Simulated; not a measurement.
Geometry optimisation, DFT PBEsol, scalar-relativistic, plane waves, PAW.

The input (input.yaml):

```yaml
crystal:
  lattice:
    - [11.159909, 0.0, 0.0]
    - [0.001088, 5.57995, 0.0]
    - [0.0, 0.0, 20.395705]
  atoms:
    - { symbol: Cs, position: [0.49907881, 0.99469455, 0.18680804] }
    - { symbol: Tl, position: [0.24899988, 0.48675706, 0.04997872] }
    - { symbol: Cl, position: [0.49957529, 0.48503239, 0.04902993] }
    - { symbol: Cl, position: [0.25127597, 0.98647896, 0.05122408] }
    - { symbol: Cl, position: [0.24727737, 0.48513073, 0.187086] }
    - { symbol: Cs, position: [0.99907879, 0.99469455, 0.18680804] }
    - { symbol: Tl, position: [0.74899986, 0.48675706, 0.04997872] }
    - { symbol: Cl, position: [0.99957527, 0.48503239, 0.04902993] }
    - { symbol: Cl, position: [0.75127595, 0.98647896, 0.05122408] }
    - { symbol: Cl, position: [0.74727735, 0.48513073, 0.187086] }
    - { symbol: Cs, position: [0.99910171, 0.99488944, 0.4603928] }
    - { symbol: Tl, position: [0.74902278, 0.48695196, 0.32356349] }
    - { symbol: Cl, position: [0.99959819, 0.48522728, 0.3226147] }
    - { symbol: Cl, position: [0.75129886, 0.98667385, 0.32480885] }
    - { symbol: Cl, position: [0.74730027, 0.48532563, 0.46067077] }
    - { symbol: Cs, position: [0.49910173, 0.99488944, 0.4603928] }
    - { symbol: Tl, position: [0.2490228, 0.48695196, 0.32356349] }
    - { symbol: Cl, position: [0.49959821, 0.48522728, 0.3226147] }
    - { symbol: Cl, position: [0.25129888, 0.98667385, 0.32480885] }
    - { symbol: Cl, position: [0.24730029, 0.48532563, 0.46067077] }
    - { symbol: C, position: [0.58183459, 0.4917015, 0.53372536] }
    - { symbol: H, position: [0.66456741, 0.98851357, 0.56461422] }
    - { symbol: H, position: [0.65704575, 0.43346458, 0.57294931] }
basis:
  ecutwfc: 420.0
kpoints:
  mp_grid: { grid: [2, 3, 1] }
hamiltonian:
  xc: pbesol
scf:
  occupations: { method: gaussian, width: 0.05 }
  lower_state_search: "off"
relax:
  f_tol: 0.03
  max_steps: 60
  adjacent_minimum: "off"
  constraints: [{ sites: [1, 2, 3, 6, 7, 8] }]
```

Command:

```bash
$ dft run input.yaml --threads 4 --pin off --max-ram 10240MiB --backend cpu --events-out ev --progress --plain --runs-dir out
```

Task: Where does it end, and by what steps?

Result: The forces met the threshold. The force dipped under the threshold on the way, but the program's further checks kept it going. Limits of this set-up: coarse k mesh, slab without dipole correction. After 32 steps the energy has fallen by 6.469 eV; H23 moved furthest, 1.84 Å. Parted: Cs6–Cl14 (3.95 → 5.54 Å), Cs11–Cl15 (3.92 → 4.97 Å), Tl12–Cl15 (2.80 → 3.52 Å), Cs16–H22 (2.82 → 3.99 Å). Joined: Cl15–C21 (2.37 → 1.67 Å), C21–H22 (2.99 → 1.09 Å).

```
step  energy less start (eV)  largest force component (eV/Å)  accepted
   0                  0.0000                           3.249       yes
   2                 -1.5112                           0.964       yes
   4                 -2.9447                           2.793       yes
   6                 -5.1937                           3.263       yes
   8                 -5.9396                           0.703       yes
  10                 -6.2112                           1.354       yes
  12                 -6.3365                           0.461       yes
  14                 -6.3801                           0.380       yes
  16                 -6.4165                           0.458       yes
  18                 -6.4622                           0.060       yes
  20                 -6.4650                           0.033       yes
  22                 -6.4664                           0.030       yes
  24                 -6.4672                           0.007       yes
  26                 -6.4679                           0.030       yes
  28                 -6.4685                           0.034       yes
  30                 -6.4685                           0.034       yes
  32                 -6.4687                           0.026       yes
```

```xyz
23
Lattice="11.1599 0.0000 0.0000 0.0011 5.5800 0.0000 0.0000 0.0000 20.3957" Properties=species:S:1:pos:R:3
Cs 5.558 5.499 3.142
Tl 2.779 2.716 1.019
Cl 5.576 2.706 1.000
Cl 2.805 5.505 1.045
Cl 2.715 2.713 3.783
Cs 11.200 5.497 3.146
Tl 8.359 2.716 1.019
Cl 11.156 2.706 1.000
Cl 8.385 5.505 1.045
Cl 8.398 2.724 3.775
Cs 11.665 5.506 8.710
Tl 8.376 2.729 6.675
Cl 11.292 2.716 6.664
Cl 8.457 5.521 7.963
Cl 7.512 2.309 10.057
Cs 5.200 5.481 8.582
Tl 2.790 2.708 6.427
Cl 5.451 2.701 6.499
Cl 2.777 5.499 6.271
Cl 2.868 2.713 9.171
C 6.894 3.501 11.058
H 7.595 4.201 11.511
H 5.841 3.433 11.333
```

Time of the run: 5.6 min on 4 threads of Intel(R) Xeon(R) 6975P-C (Granite Rapids), on a shared host, peak memory 2.5 GiB.
